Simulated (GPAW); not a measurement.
# HfCuGe (I4/mmm) in GPAW: band structure with PBEsol

Aim: the band structure of HfCuGe with PBEsol.

Program: GPAW 26.7.0. These are calculated values, not measurements. Logs are shortened: lines on timing, memory, paths and dates and some standing lists are left out, and cuts for length are marked. The log counts tension as positive stress, the text compression.

**1. Starting point**

The structure is tetragonal, space group I4/mmm (No. 139). Conventional cell: a = 3.757 Å, b = 3.757 Å, c = 13.431 Å, α = 90.00°, β = 90.00°, γ = 90.00°. Around Hf (site symmetry 4mm) lie 5 Ge at 2.72 to 2.73 Å and 4 Cu at 2.95 Å. Around Ge (site symmetry 4mm) lie 4 Cu at 2.54 Å and 5 Hf at 2.72 to 2.73 Å. Cu (site symmetry mmm) has 4 Ge at 2.54 Å and 4 Cu at 2.66 Å as nearest neighbours.

The cell comes from a database or a generator and needn't be the stable form of this composition.

**2. Band structure, PBEsol**

File run.py:

```python
from ase import Atoms
from ase.dft.bandgap import bandgap
from ase.io import write
from ase.units import GPa
from gpaw import GPAW, PW, setup_paths

setup_paths.insert(0, '.')

atoms = Atoms(['Hf', 'Hf', 'Ge', 'Ge', 'Cu', 'Cu'],
              cell=[[-1.8783804426, 1.8783804426, 6.7153224778],
                    [1.8783804426, -1.8783804426, 6.7153224778],
                    [1.8783804426, 1.8783804426, -6.7153224778]],
              scaled_positions=[[0.66977072, 0.66977072, 0.0],
                                [0.33022928, 0.33022928, 0.0],
                                [0.87304908, 0.87304908, 0.0],
                                [0.12695092, 0.12695092, 0.0],
                                [0.5, 0.0, 0.5],
                                [0.0, 0.5, 0.5]],
              pbc=True)

calc = GPAW(mode=PW(600),
            xc='PBEsol',
            kpts={'size': (7, 7, 7), 'gamma': True},
            occupations={'name': 'fermi-dirac', 'width': 0.05},
            nbands=50,
            convergence={'density': 1e-05, 'energy': 1e-05},
            maxiter=150,
            txt='gpaw.txt')
atoms.calc = calc
energy = atoms.get_potential_energy()
forces = atoms.get_forces()
stress = atoms.get_stress()
calc.write('gs.gpw')
write('result.traj', atoms)
print(f'Energy: {energy:.6f} eV')
print('Forces (eV/A):')
print(forces.round(4))
print('Stress (GPa):', (stress / GPa).round(3))
print('Fermi level:', round(calc.get_fermi_level(), 4), 'eV')
print(f'Gap: {bandgap(calc)[0]:.4f} eV, direct: {bandgap(calc, direct=True)[0]:.4f} eV')

path = atoms.cell.bandpath('GXYSGZS1NPY1Z,XP', npoints=100, eps=1e-4)
bs_calc = calc.fixed_density(kpts=path, symmetry='off', nbands=73,
                             convergence={'bands': 'CBM+6.0', 'eigenstates': 1e-6}, txt='bands.txt')
bs = bs_calc.band_structure()
bs.write('bs.json')
print(f'Gap on the path: {bandgap(bs_calc)[0]:.4f} eV')
```

Potentials or basis: PAW data sets generated in the run's folder for this functional, pw.

Run with:

```
gpaw-setup -f PBEsol Cu Ge Hf
OMP_NUM_THREADS=1 python run.py
```

gpaw.txt:

```text
__  _  _
 | _ |_)|_||  |
 |__||  | ||/\| - 26.7.0

Input parameters:
  mode=PW(ecut=600.0),
  convergence={'density': 1e-05, 'energy': 1e-05},
  kpts=MonkhorstPack(size=(7, 7, 7), gamma=True),
  maxiter=150,
  nbands=50,
  occupations=Occupations(name='fermi-dirac', width=0.05),
  xc=XC(name='PBEsol')

Diagonalizing LCAO Hamiltonian
Converting LCAO to pw mode

       Ge

       Hf

       Hf

       Ge
        Cu
            Cu

Atoms  # Å, Bohr magnetons
|   | symbol |         x |         y |         z |    initial magnetic moments |
|---|--------|-----------|-----------|-----------|-----------------------------|
| 0 |     Hf | -0.000000 |  0.000000 |  8.995453 | ( 0.0000,  0.0000,  0.0000) |
| 1 |     Hf | -0.000000 |  0.000000 |  4.435192 | ( 0.0000,  0.0000,  0.0000) |
| 2 |     Ge |  0.000000 | -0.000000 | 11.725612 | ( 0.0000,  0.0000,  0.0000) |
| 3 |     Ge |  0.000000 | -0.000000 |  1.705033 | ( 0.0000,  0.0000,  0.0000) |
| 4 |     Cu |  0.000000 |  1.878380 |  0.000000 | ( 0.0000,  0.0000,  0.0000) |
| 5 |     Cu |  1.878380 |  0.000000 |  0.000000 | ( 0.0000,  0.0000,  0.0000) |

Unit cell  # Å
| periodic |         x |         y |         z |  lengths |     angles |
|----------|-----------|-----------|-----------|----------|------------|
|      yes | -1.878380 |  1.878380 |  6.715322 | 7.221647 | 149.847513 |
|      yes |  1.878380 | -1.878380 |  6.715322 | 7.221647 | 149.847513 |
|      yes |  1.878380 |  1.878380 | -6.715322 | 7.221647 |  43.165283 |

Number of symmetries: 16
Symmetry operations  # r_c * U_cc + t_c -> r_c
|    | kind |            matrix            |
|----|------|------------------------------|
|  0 |  σ   |  1, 1, 1,  0, 0,-1,  0,-1, 0 |
|  1 |  C4  |  1, 1, 1,  0, 0,-1, -1, 0, 0 |
|  2 |  E   |  1, 0, 0,  0, 1, 0,  0, 0, 1 |
|  3 |  σ   |  1, 0, 0,  0, 1, 0, -1,-1,-1 |
|  4 |  σ   |  0, 1, 0,  1, 0, 0,  0, 0, 1 |
|  5 |  C2  |  0, 1, 0,  1, 0, 0, -1,-1,-1 |
|  6 |  C2  |  0, 0, 1, -1,-1,-1,  1, 0, 0 |
|  7 |  S4  |  0, 0, 1, -1,-1,-1,  0, 1, 0 |
|  8 |  C4  |  0, 0,-1,  1, 1, 1,  0,-1, 0 |
|  9 |  σ   |  0, 0,-1,  1, 1, 1, -1, 0, 0 |
| 10 |  σ   |  0,-1, 0, -1, 0, 0,  1, 1, 1 |
| 11 |  C2  |  0,-1, 0, -1, 0, 0,  0, 0,-1 |
| 12 |  C2  | -1, 0, 0,  0,-1, 0,  1, 1, 1 |
| 13 |  i   | -1, 0, 0,  0,-1, 0,  0, 0,-1 |
| 14 |  S4  | -1,-1,-1,  0, 0, 1,  1, 0, 0 |
| 15 |  C2  | -1,-1,-1,  0, 0, 1,  0, 1, 0 |

BZ-sampling:
  Number of BZ points: 343
  Number of IBZ points: 40

  Monkhorst-Pack size: [7, 7, 7]
  Monkhorst-Pack shift: [0, 0, 0]

K-points  # in reciprocal-cell coordinates
|     |                                coordinates |     weight |
|-----|--------------------------------------------|------------|
|   0 | (  0.00000000,   0.00000000,   0.00000000) | 0.00291545 |
|   1 | (  0.14285714,  -0.14285714,   0.00000000) | 0.01166181 |
|   2 | (  0.14285714,  -0.14285714,   0.14285714) | 0.01166181 |
|   3 | (  0.14285714,   0.00000000,   0.00000000) | 0.02332362 |
|   4 | (  0.14285714,   0.14285714,  -0.14285714) | 0.00583090 |
|   5 | (  0.28571429,  -0.28571429,   0.00000000) | 0.01166181 |
|   6 | (  0.28571429,  -0.28571429,   0.14285714) | 0.02332362 |
|   7 | (  0.28571429,  -0.28571429,   0.28571429) | 0.01166181 |
|   8 | (  0.28571429,  -0.14285714,   0.00000000) | 0.04664723 |
|   9 | (  0.28571429,  -0.14285714,   0.14285714) | 0.02332362 |
| ... |                                            |            |
|  39 | (  0.42857143,   0.42857143,   0.42857143) | 0.02332362 |

Plane wave coefficients: 3191
Cutoff: 600.0 eV

Spin-components: 1 (collinear spins)
Bands:           50
Projectors:      34
Spin-degeneracy: 2
Datatype:        complex128

Parallelization:
  kpt:    1
  domain: 1
  band:   1

Density:
  Valence electrons: 54.0
  Components: 1
  Grid points: [42 42 42]
  Charge: 0.0  # |e|

Potential:
  Grid points: [42 42 42]

species:
  Hf:
    name:    Hafnium
    Z:       72.0
    valence: 12
    core:    60
    charge:  0.0  # [|e|]
    compensation charges:
      type: gauss
      rc: 0.41  # [Å]
      lmax: 2
    cutoffs:
      filter: 2.36  # [Å]
      core: 4.02  # [Å]
    projectors
    | kind |    occ | energy [eV] | rcut [Å] |
    |------|--------|-------------|----------|
    |   5s |  2.000 |     -66.855 |    1.397 |
    |   6s |  2.000 |      -5.120 |    1.397 |
    |   5p |  6.000 |     -35.615 |    1.307 |
    |   6p |  0.000 |      -1.375 |    1.307 |
    |   5d |  2.000 |      -2.724 |    1.334 |
    |    d |        |      24.487 |    1.334 |

    Using partial waves for Hf as LCAO basis

  Ge:
    name:    Germanium
    Z:       32.0
    valence: 4
    core:    28
    charge:  0.0  # [|e|]
    compensation charges:
      type: gauss
      rc: 0.32  # [Å]
      lmax: 2
    cutoffs:
      filter: 1.77  # [Å]
      core: 3.42  # [Å]
    projectors
    | kind |    occ | energy [eV] | rcut [Å] |
    |------|--------|-------------|----------|
    |   4s |  2.000 |     -11.738 |    1.005 |
    |   4p |  2.000 |      -3.898 |    1.005 |
    |    s |        |      15.473 |    1.005 |
    |    p |        |      23.314 |    1.005 |
    |    d |        |       0.000 |    1.005 |

    Using partial waves for Ge as LCAO basis

  Cu:
    name:    Copper
    Z:       29.0
    valence: 11
    core:    18
    charge:  0.0  # [|e|]
    compensation charges:
      type: gauss
      rc: 0.33  # [Å]
      lmax: 2
    cutoffs:
      filter: 2.06  # [Å]
      core: 2.43  # [Å]
    projectors
    | kind |    occ | energy [eV] | rcut [Å] |
    |------|--------|-------------|----------|
    |   4s |  1.000 |      -4.607 |    1.164 |
    |   4p |  0.000 |      -0.637 |    1.164 |
    |   3d | 10.000 |      -5.060 |    1.058 |
    |    s |        |      22.604 |    1.164 |
    |    p |        |      26.574 |    1.164 |
    |    d |        |      22.151 |    1.058 |

    Using partial waves for Cu as LCAO basis

Reference energy: -1023605.231491  # eV

eigensolver:
  PPCG
  Converge bands: occupied
  niter=2

density mixing:
  MSR1-Mixer
  Pratt-step length: 0.05
  Maximum mixing coefficient: 0.75
  Old densities: 10
  SVD Regularization: 0.005
  Good broyden scale: 1.0
  Trust region scale: 1.0
  Backstep threshold: 4.0
  History deletion threshold: 6.0
  Fourier metric: weight=20.0, sigma=0.015

occupation numbers:
  Fermi-Dirac:
    width: 0.0500  # eV

poisson solver:
  ecut: 4800.0  # eV

xc functional:
  name: PBEsol with 2 nearest neighbor stencil

convergence criteria:
- Maximum integral of absolute [dens]ity change: 1e-05 electrons / valence electron
- Maximum [total energy] change in last 3 cyles: 1e-05 eV / valence electron
- Maximum integral of absolute [eigenst]ate change: 4e-08 eV^2 / valence electron
maximum number of iterations: 150

SCF iterations
|iter     | |      energy | eigst |  dens |
|---------|-|-------------|-------|-------|
|iter:   1| |  -43.652697 | +0.32 |       |
|iter:   2| |  -39.361930 | -1.31 | -0.89 |
|iter:   3| |  -38.475770 | -1.96 | -1.11 |
|iter:   4| |  -38.001692 | -1.70 | -1.26 |
|iter:   5| |  -37.957684 | -3.22 | -1.62 |
|iter:   6| |  -37.938281 | -2.65 | -1.77 |
|iter:   7| |  -37.934852 | -4.07 | -2.26 |
|iter:   8| |  -37.931613 | -4.26 | -2.51 |
|iter:   9| |  -37.931079 | -5.02 | -2.99 |
|iter:  10| |  -37.931059 | -6.25 | -3.59 |
|iter:  11| |  -37.931056c| -7.27 | -4.02 |
|iter:  12| |  -37.931056c| -8.02c| -4.49 |
|iter:  13| |  -37.931056c| -8.31c| -5.17c|

Converged in 13 steps
Energy contributions relative to reference atoms: (reference = -1023605.231491)

Energy contributions:
  Kinetic:          14.155573
  Coulomb:         -14.517341
  Zero:             -0.860400
  External:          0.000000
  Xc:              -36.704235
  Entropy:          -0.009306
  Spinorbit:         0.000000
  ----------------------------
  Free energy:     -37.935709
  Extrapolated:    -37.931056

dipole moment: (-17.622223, -34.094975, 92.446759)  # |e|*Ang

Fermi level: 9.889
Eigenvalues  # (at kpt = [0.000, 0.000, 0.000])
| band index |      eig [eV] | occ [0-2] |
|------------|---------------|-----------|
|          0 |       -51.885 |     2.000 |
|        ... |               |           |
|         17 |         6.936 |     2.000 |
|         18 |         6.936 |     2.000 |
|         19 |         7.412 |     2.000 |
|         20 |         7.817 |     2.000 |
|         21 |         7.825 |     2.000 |
|         22 |         8.085 |     2.000 |
[... 8 lines left out ...]
|         31 |        11.860 |     0.000 |
|         32 |        12.702 |     0.000 |
|        ... |               |           |
|         49 |        24.278 |     0.000 |

No gap
No difference between direct/indirect transitions

Forces  # eV/Ang
|        x |        y |        z |
|----------|----------|----------|
|  0.00000 |  0.00000 |  0.00525 |  # Hf   0
| -0.00000 |  0.00000 | -0.00525 |  # Hf   1
| -0.00000 | -0.00000 |  0.07827 |  # Ge   2
|  0.00000 | -0.00000 | -0.07827 |  # Ge   3
| -0.00000 |  0.00000 | -0.00000 |  # Cu   4
|  0.00000 |  0.00000 |  0.00000 |  # Cu   5

Stress tensor  # eV/Ang^3
|         x |         y |         z |
|-----------|-----------|-----------|
|  0.006764 | -0.000000 | -0.000000 |
| -0.000000 |  0.006764 |  0.000000 |
| -0.000000 |  0.000000 |  0.006207 |

# Writing to gs.gpw (mode='')
```

Wall time 14 min (1 thread of Arm Neoverse V2, shared host); peak memory 0.96 GiB.

What came out:

```yaml
Free_energy: -37.9357 eV
Pressure: -1.1 GPa
Largest_force: 0.078 eV/Å
Band_gap_along_the_path: none (metal or under the smearing width)
```

Forces on the atoms (eV/Å):
```
Hf   0.000  0.000  0.005
Hf   0.000  0.000 -0.005
Ge   0.000  0.000  0.078
Ge   0.000  0.000 -0.078
Cu   0.000  0.000  0.000
Cu   0.000  0.000  0.000
```

Stress tensor (GPa, compression positive):
```
-1.08  0.00  0.00
 0.00 -1.08  0.00
 0.00  0.00 -0.99
```

Levels at the corners of the path, in eV from the Fermi level:
| point | band 23 | band 24 | band 25 | band 26 | band 27 | band 28 | band 29 | band 30 | band 31 | band 32 |
| --- | --- | --- | --- | --- | --- | --- | --- | --- | --- | --- |
| Γ | -1.80 | -1.29 | -1.29 | 0.21 | 1.10 | 1.10 | 1.35 | 1.61 | 1.97 | 1.97 |
| X | -2.76 | -1.76 | -1.66 | -1.52 | -1.17 | -1.16 | 1.09 | 3.06 | 3.13 | 3.96 |
| Y | -2.71 | -1.85 | -1.67 | -1.32 | -1.20 | -1.15 | 1.15 | 2.79 | 3.17 | 3.93 |
| S | -2.81 | -1.62 | -1.38 | -1.20 | -1.10 | 1.76 | 1.98 | 2.54 | 3.07 | 3.14 |
| Γ | -1.80 | -1.29 | -1.29 | 0.21 | 1.10 | 1.10 | 1.35 | 1.61 | 1.97 | 1.97 |
| Z | -1.17 | -0.93 | -0.93 | -0.26 | 0.95 | 0.95 | 1.22 | 1.22 | 1.56 | 2.22 |
| S1 | -2.81 | -1.62 | -1.38 | -1.20 | -1.10 | 1.76 | 1.98 | 2.54 | 3.07 | 3.14 |
| N | -2.78 | -1.78 | -1.64 | -1.13 | -0.70 | 1.63 | 2.12 | 2.72 | 2.86 | 3.29 |
| P | -2.76 | -2.04 | -1.60 | -1.60 | -1.16 | -1.16 | 1.65 | 3.07 | 3.10 | 3.34 |
| Y1 | -2.71 | -1.85 | -1.67 | -1.32 | -1.20 | -1.15 | 1.15 | 2.79 | 3.17 | 3.93 |
| Z | -1.17 | -0.93 | -0.93 | -0.26 | 0.95 | 0.95 | 1.22 | 1.22 | 1.56 | 2.22 |
| X | -2.76 | -1.76 | -1.66 | -1.52 | -1.17 | -1.16 | 1.09 | 3.06 | 3.13 | 3.96 |
| P | -2.76 | -2.04 | -1.60 | -1.60 | -1.16 | -1.16 | 1.65 | 3.07 | 3.10 | 3.34 |

Caveat: with these Cu and Au data sets, volumes or pressures lay over 1.5 % or 2 GPa off other programs in two to four cells of ten; spin-orbit coupling is left out, which moves the levels of the heavy elements; the program warned that so skewed a cell can give wrong results.
